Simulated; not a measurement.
# Re: energies, forces and stress near the listed structure, part 2 of 2

A set of self-consistent runs on Re under swapped elements, distortions that keep the symmetry, to map its energy surface near the listed cell.

DFT PBEsol, scalar-relativistic, plane waves, PAW.

**5. Substitution of an element, cell strained: Re → W**

input.yaml reads:

```yaml
crystal:
  lattice:
    - [2.9397068771, 0.0, 0.0]
    - [-1.4698534385, 2.5458608352, 0.0]
    - [0.0, 0.0, 9.6388242213]
  atoms:
    - { symbol: W, position: [0.0, 0.0, 0.0] }
    - { symbol: W, position: [0.33333333, 0.66666667, 0.25] }
    - { symbol: W, position: [0.0, 0.0, 0.5] }
    - { symbol: W, position: [0.66666667, 0.33333333, 0.75] }
basis:
  ecutwfc: 420
kpoints:
  mp_grid: { grid: [18, 18, 6] }
hamiltonian:
  xc: pbesol
scf:
  occupations: { method: gaussian, width: 0.1 }
output:
  forces: true
  stress: true
  eigenvalues: true
```

The program printed:

```text
Warning: RAYON_NUM_THREADS=1 ignored (pool sized by the plan → 1); use --threads N
Engine: dft, x86_64-unknown-linux-gnu
Pseudopotentials: kind: paw
Pseudopotential: W, paw, valence charge 14, recommended cutoff 420 eV (normal), W.paw
Functional definition: PBEsol
  exchange = pbesol_x
  correlation = pbesol_c
Crystal: 4 atoms, lattice volume = 72.138 Å³
Basis set: ecut = 420 eV, 1389 PW (Γ), exchange–correlation on 40×40×144 points (8 copies of the dense FFT grid, shifted against one another)
Bands: 34, of which v1, the nominal top of the filled ones, is band 28 counted from 1 (27 counted from 0)
Symmetry: 24 space group operations
Space group: P63/mmc (ITA 194), of the structure as read, at distance tolerance 4.2e-5 Å
k-points: 148 of 1944
Non-local potential: W, projectors of the file, l = 0: 3, l = 1: 2, l = 2: 2, l = 3: 1
PAW form: soft (Blöchl's): semilocal exchange-correlation on the pseudo side does not see the compensation charge
PAW frozen core: W, regenerated for the run's functional, and the local potential with it (the file was generated under x = pbe(κ = 0.804, μ = 0.2195149727645171), c = pbe(β = 0.06672455060314922))
PAW one-centre angular grid: W, 590 points (default); XC on 64 Gauss nodes
Initial density: superposition of atomic densities (neutral atoms: chi_scale 0, normalization atom), corrected by the library's trained network
Initial wavefunctions: pseudopotential atomic-orbital guess
Functional: x = pbesol(κ = 0.804, μ = 0.12345679012345678), c = pbesol(β = 0.046)
SCF iter   1: F=—  HF=-41023.317845 eV  |F-HF|=—  |Δ(HF+E_count)|=         —  Δρ=5.53e-3  dr2=1.56e-2  ethr=1.77e-3  ⟨swp⟩=4.5  Hψ=19363  notcnv=0
preconditioner: auto → Kerker (q_TF=auto, 2.616 Å⁻¹)  [metal: Δε(μ)=0.002 eV  Ē_g=4.215 eV  σ=0.100 eV  W_gap=0.01  n_scr=26 (ndim 8)  ℏωp=21.4 eV  f_vac=0.000  D(μ)=6.61/eV (n_scr^D=66)]
SCF iter   2: F=—  HF=-41023.315594 eV  |F-HF|=—  |Δ(HF+E_count)|=   2.25e-3  Δρ=3.24e-3  dr2=5.20e-3  ethr=2.79e-5  ⟨swp⟩=1.1  Hψ=6276  notcnv=0
SCF iter   3: F=—  HF=-41023.314533 eV  |F-HF|=—  |Δ(HF+E_count)|=   1.06e-3  Δρ=3.79e-4  dr2=1.03e-4  ethr=9.28e-6  ⟨swp⟩=2.0  Hψ=6405  notcnv=0
SCF iter   4: F=—  HF=-41023.314511 eV  |F-HF|=—  |Δ(HF+E_count)|=   2.20e-5  Δρ=7.40e-5  dr2=2.56e-6  ethr=1.84e-7  ⟨swp⟩=2.1  Hψ=6577  notcnv=0
SCF iter   5: F=—  HF=-41023.314510 eV  |F-HF|=—  |Δ(HF+E_count)|=   1.02e-6  Δρ=1.61e-5  dr2=1.65e-7  ethr=4.57e-9  ⟨swp⟩=2.4  Hψ=7772  notcnv=0
SCF iter   6: F=-41023.314510 eV  HF=-41023.314510 eV  |F-HF|=1.32e-9  |Δ(HF+E_count)|=   3.79e-8  Δρ=2.68e-6  dr2=3.41e-9  ethr=1.79e-10  ⟨swp⟩=6.6  Hψ=18057  notcnv=0
SCF 1 converged in 6 iterations: F = -41023.314510 eV  dr2 = 3.41e-9
SCF converged after 6 iterations
Free energy (F): -41023.314510 eV
Harris-Foulkes:  -41023.314510 eV  (|F-HF|=1.32e-9)
Internal energy: -41023.281388 eV  (E = F + TS)
E sigma→0 (E₀):  -41023.297949 eV
Entropy (-TS):   -0.033122 eV (-8.280 meV/atom)
Fermi energy:    18.935949 eV
--- Per-component energies (eV) ---
  E_band       = -498.552466
  E_kinetic    = 1779.175333
  E_local      = -2768.360846  (includes V_loc(G=0)·N_el)
  E_nonlocal   = 12.482851
  E_hartree    = 963.801904
  E_xc         = -1051.736163
  E_vxc        = -942.683165  (∫ρ·V_xc dr)
  E_paw        = -33742.723762  (= ΣΔE_a)
  E_vpaw       = -506.771102  (= ΣTr[D̂ρ^β])
  E_aug_tail   = -0.000235  (compensation charges beyond the density's cutoff)
  E_ewald      = -6216.807639
  E_core_change = 0.887169  (= ΣΔE_core)
  E_smearing   = -0.033122  (= −TS)
  E_closure    = 0.000000  (closes the sum)
  Σ components = -41023.314510   (vs F -41023.314510, Δ=0.00e0)
--- Forces (eV/Å), atoms counted from 1 ---
  atom   1  W     -0.00000000     0.00000000     0.00000000
  atom   2  W     -0.00000000    -0.00000000     0.00000000
  atom   3  W     -0.00000000     0.00000000     0.00000000
  atom   4  W      0.00000000     0.00000000     0.00000000
  max |Σ_I F_I| component: 2.31e-18 eV/Å
--- Stress (GPa, compression-positive) ---
      -32.311402       0.000000       0.000000
       -0.000000     -32.311402       0.000000
        0.000000       0.000000     -21.327650
  P = ⅓ Tr σ = -28.6502 GPa (-286.502 kbar)
--- Band table (eV; the first three rows and the last of 148) ---
  k-point 0: bands = ["-54.8181", "-54.7885", "-54.7791", "-54.7493", "-19.4040", "-19.0027", "-18.9995", "-18.6976", "-18.6976", "-18.6483", "-18.6483", "-18.6349", "-18.6349", "-18.5850", "-18.5850", "-18.5762", "10.4108", "12.4511", "12.4553", "13.7807", "17.5123", "17.5559", "18.2984", "18.2984", "18.3846", "18.3846", "18.3901", "18.8385", "18.8385", "18.9895", "18.9895", "19.3087", "20.5542", "20.5542"]
  k-point 1: bands = ["-54.8170", "-54.7938", "-54.7738", "-54.7505", "-19.3906", "-19.1074", "-18.8934", "-18.6957", "-18.6957", "-18.6575", "-18.6575", "-18.6257", "-18.6257", "-18.5910", "-18.5869", "-18.5869", "10.4792", "11.9301", "12.9387", "13.7651", "17.5708", "17.6391", "18.3213", "18.3213", "18.3432", "18.4085", "18.4085", "18.8002", "18.8002", "18.9448", "18.9448", "19.1388", "20.6176", "20.6176"]
  k-point 2: bands = ["-54.8136", "-54.8015", "-54.7661", "-54.7538", "-19.3512", "-19.2051", "-18.7916", "-18.6902", "-18.6902", "-18.6703", "-18.6703", "-18.6345", "-18.6128", "-18.6128", "-18.5925", "-18.5925", "10.6809", "11.4319", "13.3226", "13.7067", "17.7982", "17.8233", "18.2123", "18.3843", "18.3843", "18.4622", "18.4622", "18.7150", "18.7237", "18.7237", "18.8361", "18.8361", "20.7780", "20.7780"]
  k-point 147: bands = ["-54.7356", "-54.7356", "-54.7261", "-54.7261", "-19.2261", "-19.2261", "-19.1936", "-19.1936", "-19.0888", "-19.0888", "-19.0610", "-19.0610", "-18.8013", "-18.8013", "-18.7887", "-18.7887", "15.5386", "15.5386", "15.9507", "15.9507", "16.2554", "16.2554", "16.4955", "16.4955", "17.7242", "17.7242", "17.7356", "17.7356", "19.7143", "19.7143", "20.7408", "20.7408", "22.6273", "22.6273"]
```

Wall time 3.7 s (1 thread of an x86-64 CPU, shared host); peak memory 0.56 GiB.

**6. A change within the space group**

What differs from the listed cell: strain xx, yy, zz, yz, xz, xy = -2.6, -2.6, +0.4, +0.0, +0.0, +0.0 %.

input.yaml reads:

```yaml
crystal:
  lattice:
    - [2.6936590693, 0.0, 0.0]
    - [-1.3468295346, 2.3327771831, 0.0]
    - [0.0, 0.0, 8.9720082755]
  atoms:
    - { symbol: Re, position: [0.0, 0.0, 0.0] }
    - { symbol: Re, position: [0.33333333, 0.66666667, 0.25] }
    - { symbol: Re, position: [0.0, 0.0, 0.5] }
    - { symbol: Re, position: [0.66666667, 0.33333333, 0.75] }
basis:
  ecutwfc: 420
kpoints:
  mp_grid: { grid: [18, 18, 6] }
hamiltonian:
  xc: pbesol
scf:
  occupations: { method: gaussian, width: 0.1 }
output:
  forces: true
  stress: true
  eigenvalues: true
```

The program printed:

```text
Warning: RAYON_NUM_THREADS=1 ignored (pool sized by the plan → 1); use --threads N
[... 2 set-up lines as earlier in the session ...]
Pseudopotential: Re, paw, valence charge 15, recommended cutoff 420 eV (normal), Re.paw
[... 3 set-up lines as earlier in the session ...]
Crystal: 4 atoms, lattice volume = 56.377 Å³
Basis set: ecut = 420 eV, 1115 PW (Γ), exchange–correlation on 40×40×120 points (8 copies of the dense FFT grid, shifted against one another)
Bands: 36, of which v1, the nominal top of the filled ones, is band 30 counted from 1 (29 counted from 0)
[... 1 set-up line as earlier in the session ...]
Space group: P63/mmc (ITA 194), of the structure as read, at distance tolerance 3.8e-5 Å
k-points: 148 of 1944
Non-local potential: Re, projectors of the file, l = 0: 3, l = 1: 2, l = 2: 2, l = 3: 1
[... 1 set-up line as earlier in the session ...]
PAW frozen core: Re, regenerated for the run's functional, and the local potential with it (the file was generated under x = pbe(κ = 0.804, μ = 0.2195149727645171), c = pbe(β = 0.06672455060314922))
PAW one-centre angular grid: Re, 590 points (default); XC on 64 Gauss nodes
[... 3 set-up lines as earlier in the session ...]
SCF iter   1: F=—  HF=-42948.857304 eV  |F-HF|=—  |Δ(HF+E_count)|=         —  Δρ=9.24e-3  dr2=2.67e-2  ethr=1.77e-3  ⟨swp⟩=5.1  Hψ=18867  notcnv=0
preconditioner: auto → Kerker (q_TF=auto, 2.757 Å⁻¹)  [metal: Δε(μ)=0.009 eV  Ē_g=5.807 eV  σ=0.100 eV  W_gap=0.05  n_scr=12 (ndim 8)  ℏωp=26.2 eV  f_vac=0.000  D(μ)=2.45/eV (n_scr^D=26)]
SCF iter   2: F=—  HF=-42948.856478 eV  |F-HF|=—  |Δ(HF+E_count)|=   8.26e-4  Δρ=4.97e-3  dr2=6.55e-3  ethr=4.45e-5  ⟨swp⟩=1.6  Hψ=6813  notcnv=0
SCF iter   3: F=—  HF=-42948.856378 eV  |F-HF|=—  |Δ(HF+E_count)|=   1.00e-4  Δρ=5.54e-4  dr2=1.07e-4  ethr=1.09e-5  ⟨swp⟩=2.0  Hψ=6716  notcnv=0
SCF iter   4: F=—  HF=-42948.856374 eV  |F-HF|=—  |Δ(HF+E_count)|=   3.88e-6  Δρ=6.04e-5  dr2=1.77e-6  ethr=1.78e-7  ⟨swp⟩=2.3  Hψ=7059  notcnv=0
SCF iter   5: F=—  HF=-42948.856445 eV  |F-HF|=—  |Δ(HF+E_count)|=   7.09e-5  Δρ=1.34e-5  dr2=1.36e-7  ethr=2.95e-9  ⟨swp⟩=2.0  Hψ=7267  notcnv=0
SCF iter   6: F=-42948.856445 eV  HF=-42948.856445 eV  |F-HF|=2.98e-9  |Δ(HF+E_count)|=   2.18e-8  Δρ=2.19e-6  dr2=4.10e-9  ethr=1.67e-10  ⟨swp⟩=6.6  Hψ=18683  notcnv=0
the search or the solves at the SCF's close seem to have found levels that the self-consistency loop had missed (the run counts 1). By its estimate they hold under 1e-12 electrons; where the run keeps them, the occupations were computed again with them
SCF 1 converged in 6 iterations: F = -42948.856445 eV  dr2 = 4.10e-9
SCF converged after 6 iterations
Free energy (F): -42948.856445 eV
Harris-Foulkes:  -42948.856445 eV  (|F-HF|=2.98e-9)
Internal energy: -42948.843998 eV  (E = F + TS)
E sigma→0 (E₀):  -42948.850221 eV
Entropy (-TS):   -0.012447 eV (-3.112 meV/atom)
Fermi energy:    25.162160 eV
--- Per-component energies (eV) ---
  E_band       = -226.041041
  E_kinetic    = 2177.426577
  E_local      = -2896.532299  (includes V_loc(G=0)·N_el)
  E_nonlocal   = 202.949677
  E_hartree    = 1047.705737
  E_xc         = -1609.551663
  E_vxc        = -1222.014473  (∫ρ·V_xc dr)
  E_paw        = -34124.334916  (= ΣΔE_a)
  E_vpaw       = -583.281990  (= ΣTr[D̂ρ^β])
  E_aug_tail   = -0.000320  (compensation charges beyond the density's cutoff)
  E_ewald      = -7747.439837
  E_core_change = 0.933046  (= ΣΔE_core)
  E_smearing   = -0.012447  (= −TS)
  E_closure    = 0.000000  (closes the sum)
  Σ components = -42948.856445   (vs F -42948.856445, Δ=0.00e0)
--- Forces (eV/Å), atoms counted from 1 ---
  atom   1  Re    -0.00000000    -0.00000000     0.00000000
  atom   2  Re    -0.00000000    -0.00000000     0.00000000
  atom   3  Re     0.00000000     0.00000000     0.00000000
  atom   4  Re     0.00000000     0.00000000     0.00000000
  max |Σ_I F_I| component: 9.25e-18 eV/Å
--- Stress (GPa, compression-positive) ---
       20.242792       0.000000       0.000000
        0.000000      20.242792       0.000000
        0.000000       0.000000       0.621838
  P = ⅓ Tr σ = 13.7025 GPa (137.025 kbar)
--- Band table (eV; the first three rows and the last of 148) ---
  k-point 0: bands = ["-54.6961", "-54.6473", "-54.6083", "-54.5588", "-17.3052", "-16.6985", "-16.6048", "-16.0364", "-16.0364", "-15.9525", "-15.9525", "-15.9509", "-15.9509", "-15.9489", "-15.8658", "-15.8658", "14.8760", "17.1758", "17.2359", "18.0580", "22.2726", "22.3494", "22.9806", "23.1728", "23.1728", "23.2518", "23.2518", "23.8113", "23.8113", "23.9571", "23.9571", "25.4033", "25.9918", "25.9918", "26.9108", "26.9108"]
  k-point 1: bands = ["-54.6940", "-54.6536", "-54.6019", "-54.5610", "-17.2838", "-16.8309", "-16.4691", "-16.0335", "-16.0335", "-15.9738", "-15.9738", "-15.9737", "-15.9296", "-15.9296", "-15.8687", "-15.8687", "14.9604", "16.6643", "17.6378", "18.0613", "22.2806", "22.5743", "22.9307", "23.1980", "23.1980", "23.2777", "23.2777", "23.7706", "23.7706", "23.9094", "23.9094", "25.1687", "26.0650", "26.0650", "26.8579", "26.8579"]
  k-point 2: bands = ["-54.6878", "-54.6660", "-54.5894", "-54.5673", "-17.2206", "-16.9865", "-16.3046", "-16.0459", "-16.0251", "-16.0251", "-15.9943", "-15.9943", "-15.9089", "-15.9089", "-15.8774", "-15.8774", "15.2079", "16.1036", "17.9051", "18.0612", "22.4087", "22.7931", "23.0924", "23.2659", "23.2659", "23.3347", "23.3347", "23.6897", "23.6897", "23.7941", "23.7941", "24.5664", "26.2528", "26.2528", "26.7071", "26.7071"]
  k-point 147: bands = ["-54.5310", "-54.5310", "-54.4913", "-54.4913", "-16.9851", "-16.9851", "-16.9025", "-16.9025", "-16.7647", "-16.7647", "-16.7071", "-16.7071", "-16.3144", "-16.3144", "-16.2559", "-16.2559", "19.8138", "19.8138", "20.6046", "20.6046", "21.0933", "21.0933", "21.3558", "21.3558", "22.7515", "22.7515", "22.7828", "22.7828", "24.9599", "24.9599", "26.0511", "26.0511", "28.4853", "28.4853", "28.8638", "28.8638"]
```

Wall time 4.2 s (1 thread of an x86-64 CPU, shared host); peak memory 0.53 GiB.

**7. Results**

The summary covers parts 1 to 2.

| step | case | energy (meV/atom) | pressure (GPa) | largest force (eV/Å) | gap on the mesh (eV) |
| --- | --- | --- | --- | --- | --- |
| 3 | one element swapped, cell strained: Re → Ir | n/a | 62.9 | 0.00 | 0.00 |
| 5 | substitution of an element, cell strained: Re → W | n/a | -28.7 | 0.00 | 0.00 |
| 6 | a change within the space group | +0.0 | 13.7 | 0.00 | 0.00 |

Energies are counted from step 6, with the smearing taken to zero. Other atoms or functionals have another zero of energy (n/a). A gap of 0.00 means none on the mesh at this level.

In words: The runs treat Ir, Re, W without spin-orbit coupling.
